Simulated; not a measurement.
**The series with 14 electrons, Cs⁴¹⁺ to Mt⁹⁵⁺**

What does a rising nuclear charge do to the levels of a fixed set of electrons? The series is run ion by ion, each ion in its NIST ground configuration.

The numbers are computed with a radial shooting solver on a logarithmic mesh, Libxc functionals (scalar-relativistic Kohn-Sham, PBE, spin-unpolarised, spherical densities, finite nucleus), except any that are marked as measured or tabulated.

**1. The atom as given**

| Quantity | Value |
| --- | --- |
| electrons | 14 |
| ions | Cs⁴¹⁺, Ce⁴⁴⁺, Pm⁴⁷⁺, Gd⁵⁰⁺, Ho⁵³⁺, Yb⁵⁶⁺, Ta⁵⁹⁺, Os⁶²⁺, Au⁶⁵⁺, Pb⁶⁸⁺, At⁷¹⁺, Ra⁷⁴⁺, Pa⁷⁷⁺, Pu⁸⁰⁺, Bk⁸³⁺, Fm⁸⁶⁺, Lr⁸⁹⁺, Sg⁹²⁺, Mt⁹⁵⁺ |
| configuration | NIST ground configuration of each |

In the logs a row gives level, spin channel, occupation and eigenvalue; Etot, Ekin, Encl (electron-nucleus), Eh (Hartree) and Exc are energies, all in hartree; err is the last residual, it the number of iterations.

**2. Cs⁴¹⁺, [Ne] 3s2 3p2**

Input:

```text
Z 55
configuration [Ne] 3s2 3p2 4s0 3d0 4p0
relativity scalar-relativistic
functional pbe,pbe
spin unpolarised
nucleus finite rms 4.8041 fm
c 137.035999084
```

What it wrote:

```text
1s      1   2.0000       -1410.40777412
2s      1   2.0000        -296.72430904
2p      1   6.0000        -276.43499443
3s      1   2.0000        -117.34539896
3p      1   2.0000        -111.04508204
4s      1   0.0000         -62.11116399
3d      1   0.0000        -103.95913295
4p      1   0.0000         -59.52369133
Etot -6271.080901680494
Ekin 6675.697911970301
Encl -13612.076067765644
Eh 773.1352277397503
Exc -107.83797362490134
err 3.5697497977971013e-09
it 14
```

The top filled level is 3p, -3021.7 eV.

Radial moments (bohr):

```
level  occupation  energy (eV)      <r>  outermost maximum (interpolated)  90 % within  nodes
   1s           2       -38379  0.02610                            0.0168       0.0470      0
   2s           2      -8074.3   0.1105                            0.0942        0.170      1
   2p           6      -7522.2  0.09656                            0.0756        0.157      0
   3s           2      -3193.1   0.2680                             0.254        0.389      2
   3p           2      -3021.7   0.2599                             0.245        0.384      1
   3d           0      -2828.9   0.2289                             0.194        0.348      0
   4s           0      -1690.1   0.4996                             0.505        0.702      3
   4p           0      -1619.7   0.4975                             0.503        0.707      2
```

The radial density on a logarithmic grid:

```
r (bohr)  4πr²ρ (e/bohr)
 0.00103           2.376
 0.00146           4.316
 0.00208           7.682
 0.00298           13.45
 0.00424           22.29
 0.00603           34.87
 0.00857           50.22
  0.0123           64.81
  0.0175           71.37
  0.0248           66.69
  0.0356           59.45
  0.0506           67.35
  0.0720           83.57
   0.102           71.14
   0.147           33.91
   0.209           22.00
   0.297           16.77
   0.425           3.620
   0.605          0.1379
```

**3. Ce⁴⁴⁺, [Ne] 3s2 3p2**

Input:

```text
Z 58
configuration [Ne] 3s2 3p2 4s0 3d0 4p0
relativity scalar-relativistic
functional pbe,pbe
spin unpolarised
nucleus finite rms 4.8771 fm
c 137.035999084
```

What it wrote:

```text
1s      1   2.0000       -1585.61974303
2s      1   2.0000        -337.65642371
2p      1   6.0000        -313.97811554
3s      1   2.0000        -134.22750019
3p      1   2.0000        -126.93491701
4s      1   0.0000         -71.21335237
3d      1   0.0000        -119.04485746
4p      1   0.0000         -68.21915780
Etot -7042.2334773788825
Ekin 7554.540532523164
Encl -15305.199568641303
Eh 823.236742687563
Exc -114.81118394830611
err 3.1762156086576584e-09
it 14
```

The top filled level is 3p, -3454.1 eV.

**4. Pm⁴⁷⁺, [Ne] 3s2 3p2**

Input:

```text
Z 61
configuration [Ne] 3s2 3p2 4s0 3d0 4p0
relativity scalar-relativistic
functional pbe,pbe
spin unpolarised
nucleus finite rms 4.962 fm
c 137.035999084
```

What it wrote:

```text
1s      1   2.0000       -1772.72475371
2s      1   2.0000        -381.68395106
2p      1   6.0000        -354.04752183
3s      1   2.0000        -152.38086040
3p      1   2.0000        -143.93815699
4s      1   0.0000         -80.99476763
3d      1   0.0000        -135.15999538
4p      1   0.0000         -77.53064227
Etot -7863.994467522582
Ekin 8506.209430495546
Encl -17122.36557080485
Eh 874.0778698137873
Exc -121.91619702706575
err 1.5327630913398927e-09
it 14
```

The top filled level is 3p, -3916.8 eV.

**5. Gd⁵⁰⁺, [Ne] 3s2 3p2**

Input:

```text
Z 64
configuration [Ne] 3s2 3p2 4s0 3d0 4p0
relativity scalar-relativistic
functional pbe,pbe
spin unpolarised
nucleus finite rms 5.1569 fm
c 137.035999084
```

What it wrote:

```text
1s      1   2.0000       -1972.11857220
2s      1   2.0000        -428.93015463
2p      1   6.0000        -396.67750594
3s      1   2.0000        -171.84527125
3p      1   2.0000        -162.06942840
4s      1   0.0000         -91.47246523
3d      1   0.0000        -152.30869763
4p      1   0.0000         -87.46511856
Etot -8737.775540154063
Ekin 9535.686385786876
Encl -19070.017474935543
Eh 925.7207917697601
Exc -129.16524277515552
err 5.162009688803781e-09
it 13
```

3p is the highest filled level (-4410.1 eV).

**6. Ho⁵³⁺, [Ne] 3s2 3p2**

Input:

```text
Z 67
configuration [Ne] 3s2 3p2 4s0 3d0 4p0
relativity scalar-relativistic
functional pbe,pbe
spin unpolarised
nucleus finite rms 5.2022 fm
c 137.035999084
```

What it wrote:

```text
1s      1   2.0000       -2184.28447546
2s      1   2.0000        -479.53861950
2p      1   6.0000        -441.90435615
3s      1   2.0000        -192.66655588
3p      1   2.0000        -181.34432839
4s      1   0.0000        -102.66596987
3d      1   0.0000        -170.49536119
4p      1   0.0000         -98.03004111
Etot -9665.23919973007
Ekin 10649.101572877178
Encl -21156.00504105929
Eh 978.2375260471538
Exc -136.57325759511272
err 2.9541339692728587e-09
it 13
```

Highest occupied level: 3p at -4934.6 eV.

**7. Yb⁵⁶⁺, [Ne] 3s2 3p2**

Input:

```text
Z 70
configuration [Ne] 3s2 3p2 4s0 3d0 4p0
relativity scalar-relativistic
functional pbe,pbe
spin unpolarised
nucleus finite rms 5.3108 fm
c 137.035999084
```

What it wrote:

```text
1s      1   2.0000       -2409.70295181
2s      1   2.0000        -533.66255519
2p      1   6.0000        -489.76700846
3s      1   2.0000        -214.89381908
3p      1   2.0000        -201.77962510
4s      1   0.0000        -114.59619457
3d      1   0.0000        -189.72476903
4p      1   0.0000        -109.23342347
Etot -10648.085181558086
Ekin 11852.849577667666
Encl -23388.478763338586
Eh 1031.6987790738506
Exc -144.15477496101838
err 5.412963261037869e-09
it 13
```

Highest occupied level: 3p at -5490.7 eV.

**8. Ta⁵⁹⁺, [Ne] 3s2 3p2**

Input:

```text
Z 73
configuration [Ne] 3s2 3p2 4s0 3d0 4p0
relativity scalar-relativistic
functional pbe,pbe
spin unpolarised
nucleus finite rms 5.3507 fm
c 137.035999084
```

What it wrote:

```text
1s      1   2.0000       -2648.96612566
2s      1   2.0000        -591.48159238
2p      1   6.0000        -540.30645200
3s      1   2.0000        -238.58391762
3p      1   2.0000        -223.39310958
4s      1   0.0000        -127.28719005
3d      1   0.0000        -210.00192504
4p      1   0.0000        -121.08378514
Etot -11688.331046537223
Ekin 13154.885817456536
Encl -25777.47693487579
Eh 1086.1879411963741
Exc -151.92787031434298
err 6.427567414795353e-09
it 13
```

3p is the highest filled level (-6078.8 eV).

**9. Os⁶²⁺, [Ne] 3s2 3p2**

Input:

```text
Z 76
configuration [Ne] 3s2 3p2 4s0 3d0 4p0
relativity scalar-relativistic
functional pbe,pbe
spin unpolarised
nucleus finite rms 5.4126 fm
c 137.035999084
```

What it wrote:

```text
1s      1   2.0000       -2902.68901874
2s      1   2.0000        -653.19133378
2p      1   6.0000        -593.56637518
3s      1   2.0000        -263.79875405
3p      1   2.0000        -246.20380039
4s      1   0.0000        -140.76507266
3d      1   0.0000        -231.33219201
4p      1   0.0000        -133.59023313
Etot -12788.102828049892
Ekin 14563.845281409913
Encl -28333.82744399627
Eh 1141.7905535028349
Exc -159.91121896636957
err 6.5709347907425516e-09
it 13
```

The top filled level is 3p, -6699.5 eV.

**10. Au⁶⁵⁺, [Ne] 3s2 3p2**

Input:

```text
Z 79
configuration [Ne] 3s2 3p2 4s0 3d0 4p0
relativity scalar-relativistic
functional pbe,pbe
spin unpolarised
nucleus finite rms 5.4371 fm
c 137.035999084
```

What it wrote:

```text
1s      1   2.0000       -3171.60654577
2s      1   2.0000        -719.01909619
2p      1   6.0000        -649.59273130
3s      1   2.0000        -290.60952378
3p      1   2.0000        -270.23184400
4s      1   0.0000        -155.05968640
3d      1   0.0000        -253.72116396
4p      1   0.0000        -146.76242845
Etot -13949.876774814613
Ekin 16090.267181639323
Encl -31070.62223816319
Eh 1198.6056531154418
Exc -168.1273714061898
err 6.163906064052923e-09
it 13
```

Highest occupied level: 3p at -7353.4 eV.

**11. Pb⁶⁸⁺, [Ne] 3s2 3p2**

Input:

```text
Z 82
configuration [Ne] 3s2 3p2 4s0 3d0 4p0
relativity scalar-relativistic
functional pbe,pbe
spin unpolarised
nucleus finite rms 5.5012 fm
c 137.035999084
```

What it wrote:

```text
1s      1   2.0000       -3456.48387653
2s      1   2.0000        -789.21311406
2p      1   6.0000        -708.43438655
3s      1   2.0000        -319.09386901
3p      1   2.0000        -295.49872676
4s      1   0.0000        -170.20346127
3d      1   0.0000        -277.17480226
4p      1   0.0000        -160.61067177
Etot -15176.267778372516
Ekin 17745.653809440555
Encl -34002.0574431975
Eh 1256.735797425989
Exc -176.59994204156317
err 4.945338777140777e-09
it 13
```

Highest occupied level: 3p at -8040.9 eV.

**12. At⁷¹⁺, [Ne] 3s2 3p2**

Input:

```text
Z 85
configuration [Ne] 3s2 3p2 4s0 3d0 4p0
relativity scalar-relativistic
functional pbe,pbe
spin unpolarised
nucleus finite rms 5.5391 fm
c 137.035999084
```

What it wrote:

```text
1s      1   2.0000       -3758.26168191
2s      1   2.0000        -864.06726608
2p      1   6.0000        -770.14247512
3s      1   2.0000        -349.34258743
3p      1   2.0000        -322.02711867
4s      1   0.0000        -186.23404100
3d      1   0.0000        -301.69925415
4p      1   0.0000        -175.14584952
Etot -16470.393717803094
Ekin 19544.45771997297
Encl -37145.79636295571
Eh 1316.3033576662606
Exc -185.3584324866099
err 3.785271957757617e-09
it 13
```

The top filled level is 3p, -8762.8 eV.

**13. Ra⁷⁴⁺, [Ne] 3s2 3p2**

Input:

```text
Z 88
configuration [Ne] 3s2 3p2 4s0 3d0 4p0
relativity scalar-relativistic
functional pbe,pbe
spin unpolarised
nucleus finite rms 5.7211 fm
c 137.035999084
```

What it wrote:

```text
1s      1   2.0000       -4077.77839737
2s      1   2.0000        -943.88003052
2p      1   6.0000        -834.77206367
3s      1   2.0000        -381.44851146
3p      1   2.0000        -349.84138680
4s      1   0.0000        -203.18984687
3d      1   0.0000        -327.30123173
4p      1   0.0000        -190.37963540
Etot -17835.19897069308
Ekin 21500.538986713098
Encl -40518.72922795599
Eh 1377.4207891110277
Exc -194.4295185612153
err 1.989477188896573e-09
it 13
```

Highest occupied level: 3p at -9519.7 eV.

**14. Pa⁷⁷⁺, [Ne] 3s2 3p2**

Input:

```text
Z 91
configuration [Ne] 3s2 3p2 4s0 3d0 4p0
relativity scalar-relativistic
functional pbe,pbe
spin unpolarised
nucleus finite rms 5.6995 fm
c 137.035999084
```

What it wrote:

```text
1s      1   2.0000       -4416.58479371
2s      1   2.0000       -1029.09175611
2p      1   6.0000        -902.37804103
3s      1   2.0000        -415.54392638
3p      1   2.0000        -378.96643673
4s      1   0.0000        -221.12484543
3d      1   0.0000        -353.98699020
4p      1   0.0000        -206.32405721
Etot -19275.487201022825
Ekin 23638.811739425593
Encl -44150.713570635395
Eh 1440.2780480280417
Exc -203.8634178410653
err 1.7264325304672008e-09
it 13
```

The top filled level is 3p, -10312.2 eV.

**15. Pu⁸⁰⁺, [Ne] 3s2 3p2**

Input:

```text
Z 94
configuration [Ne] 3s2 3p2 4s0 3d0 4p0
relativity scalar-relativistic
functional pbe,pbe
spin unpolarised
nucleus finite rms 5.8948 fm
c 137.035999084
```

What it wrote:

```text
1s      1   2.0000       -4775.38584985
2s      1   2.0000       -1120.02985837
2p      1   6.0000        -973.02351477
3s      1   2.0000        -451.73099461
3p      1   2.0000        -409.43019301
4s      1   0.0000        -240.08093780
3d      1   0.0000        -381.76432650
4p      1   0.0000        -222.99244640
Etot -20794.05808672226
Ekin 25973.27700487613
Encl -48058.62827323331
Eh 1504.9773808497048
Exc -213.6841992147817
err 1.8075436691786212e-09
it 13
```

Highest occupied level: 3p at -11141.2 eV.

**16. Bk⁸³⁺, [Ne] 3s2 3p2**

Input:

```text
Z 97
configuration [Ne] 3s2 3p2 4s0 3d0 4p0
relativity scalar-relativistic
functional pbe,pbe
spin unpolarised
nucleus finite rms 5.8153 fm
c 137.035999084
```

What it wrote:

```text
1s      1   2.0000       -5156.65512885
2s      1   2.0000       -1217.36228286
2p      1   6.0000       -1046.76648715
3s      1   2.0000        -490.20580672
3p      1   2.0000        -441.25975454
4s      1   0.0000        -260.13696930
3d      1   0.0000        -410.63934863
4p      1   0.0000        -240.39798880
Etot -22398.260625426192
Ekin 28546.345896054987
Encl -52292.44211883767
Eh 1571.8103702035855
Exc -223.97477284709035
err 1.8878023344383743e-09
it 13
```

Highest occupied level: 3p at -12007.3 eV.

**17. Fm⁸⁶⁺, [Ne] 3s2 3p2**

Input:

```text
Z 100
configuration [Ne] 3s2 3p2 4s0 3d0 4p0
relativity scalar-relativistic
functional pbe,pbe
spin unpolarised
nucleus finite rms 5.8852 fm
c 137.035999084
```

What it wrote:

```text
1s      1   2.0000       -5561.21955734
2s      1   2.0000       -1321.50750459
2p      1   6.0000       -1123.67772884
3s      1   2.0000        -531.09649152
3p      1   2.0000        -474.48666482
4s      1   0.0000        -281.34454873
3d      1   0.0000        -440.62072295
4p      1   0.0000        -258.55573085
Etot -24091.44384999233
Ekin 31377.15759326078
Encl -56874.73409688909
Eh 1640.8993128304946
Exc -234.76665919451125
err 1.3100839809736387e-08
it 13
```

3p is the highest filled level (-12911.4 eV).

**18. Lr⁸⁹⁺, [Ne] 3s2 3p2**

Input:

```text
Z 103
configuration [Ne] 3s2 3p2 4s0 3d0 4p0
relativity scalar-relativistic
functional pbe,pbe
spin unpolarised
nucleus finite rms 5.9465 fm
c 137.035999084
```

What it wrote:

```text
1s      1   2.0000       -5991.42807386
2s      1   2.0000       -1433.20200371
2p      1   6.0000       -1203.82484506
3s      1   2.0000        -574.61871721
3p      1   2.0000        -509.14230031
4s      1   0.0000        -303.78940682
3d      1   0.0000        -471.71583504
4p      1   0.0000        -277.48084364
Etot -25880.944954522667
Ekin 34511.42363850454
Encl -61858.75583246819
Eh 1712.5312837840975
Exc -246.1440443431132
err 1.0699936165307743e-08
it 13
```

The top filled level is 3p, -13854.5 eV.

**19. Sg⁹²⁺, [Ne] 3s2 3p2**

Input:

```text
Z 106
configuration [Ne] 3s2 3p2 4s0 3d0 4p0
relativity scalar-relativistic
functional pbe,pbe
spin unpolarised
nucleus finite rms 5.9666 fm
c 137.035999084
```

What it wrote:

```text
1s      1   2.0000       -6449.83480975
2s      1   2.0000       -1553.28383241
2p      1   6.0000       -1287.27945332
3s      1   2.0000        -621.01601750
3p      1   2.0000        -545.26002249
4s      1   0.0000        -327.56753027
3d      1   0.0000        -503.93248043
4p      1   0.0000        -297.18945037
Etot -27774.82366598184
Ekin 38002.72554869218
Encl -67306.3679026162
Eh 1787.021401135499
Exc -258.20271319331835
err 8.955776112936442e-09
it 13
```

The top filled level is 3p, -14837.3 eV.

**20. Mt⁹⁵⁺, [Ne] 3s2 3p2**

Input:

```text
Z 109
configuration [Ne] 3s2 3p2 4s0 3d0 4p0
relativity scalar-relativistic
functional pbe,pbe
spin unpolarised
nucleus finite rms 6.0196 fm
c 137.035999084
```

What it wrote:

```text
1s      1   2.0000       -6938.76037492
2s      1   2.0000       -1682.60841513
2p      1   6.0000       -1374.11974802
3s      1   2.0000        -670.53585997
3p      1   2.0000        -582.87600223
4s      1   0.0000        -352.77546951
3d      1   0.0000        -537.27941522
4p      1   0.0000        -317.69894718
Etot -29780.744837577997
Ekin 41904.54713356712
Encl -73278.92497704609
Eh 1864.6687580941689
Exc -271.03575219319384
err 7.10809384726379e-09
it 13
```

The top filled level is 3p, -15860.9 eV.

**21. Summary of results**

```
  ion  E (hartree)  ε(3s) (eV)  ε(3p) (eV)  ε(3d, empty) (eV)  ε(4s, empty) (eV)  ε(4p, empty) (eV)  <r>(3p) (bohr)
Cs⁴¹⁺   -6271.0809     -3193.1     -3021.7            -2828.9            -1690.1            -1619.7          0.2599
Ce⁴⁴⁺   -7042.2335     -3652.5     -3454.1            -3239.4            -1937.8            -1856.3          0.2436
Pm⁴⁷⁺   -7863.9945     -4146.5     -3916.8            -3677.9            -2204.0            -2109.7          0.2292
Gd⁵⁰⁺   -8737.7755     -4676.1     -4410.1            -4144.5            -2489.1            -2380.0          0.2163
Ho⁵³⁺   -9665.2392     -5242.7     -4934.6            -4639.4            -2793.7            -2667.5          0.2046
Yb⁵⁶⁺  -10648.0852     -5847.6     -5490.7            -5162.7            -3118.3            -2972.4          0.1941
Ta⁵⁹⁺  -11688.3310     -6492.2     -6078.8            -5714.4            -3463.7            -3294.9          0.1845
Os⁶²⁺  -12788.1028     -7178.3     -6699.5            -6294.9            -3830.4            -3635.2          0.1757
Au⁶⁵⁺  -13949.8768     -7907.9     -7353.4            -6904.1            -4219.4            -3993.6          0.1677
Pb⁶⁸⁺  -15176.2678     -8683.0     -8040.9            -7542.3            -4631.5            -4370.4          0.1602
At⁷¹⁺  -16470.3937     -9506.1     -8762.8            -8209.7            -5067.7            -4766.0          0.1534
Ra⁷⁴⁺  -17835.1990    -10379.7     -9519.7            -8906.3            -5529.1            -5180.5          0.1470
Pa⁷⁷⁺  -19275.4872    -11307.5    -10312.2            -9632.5            -6017.1            -5614.4          0.1410
Pu⁸⁰⁺  -20794.0581    -12292.2    -11141.2           -10388.3            -6532.9            -6067.9          0.1355
Bk⁸³⁺  -22398.2606    -13339.2    -12007.3           -11174.1            -7078.7            -6541.6          0.1303
Fm⁸⁶⁺  -24091.4438    -14451.9    -12911.4           -11989.9            -7655.8            -7035.7          0.1254
Lr⁸⁹⁺  -25880.9450    -15636.2    -13854.5           -12836.0            -8266.5            -7550.6          0.1208
Sg⁹²⁺  -27774.8237    -16898.7    -14837.3           -13712.7            -8913.6            -8086.9          0.1165
Mt⁹⁵⁺  -29780.7448    -18246.2    -15860.9           -14620.1            -9599.5            -8645.0          0.1124
```

What this shows: From Cs⁴¹⁺ to Mt⁹⁵⁺ the 3p level deepens by a factor 5.25 and shrinks by a factor 2.31. The order of these tabulated levels, which need not hold every outer shell, does not change along the series.

Timing: 19 timed runs behind this took 0.06 to 0.07 s of wall time each (median 0.06 s), on one thread (processor not recorded).
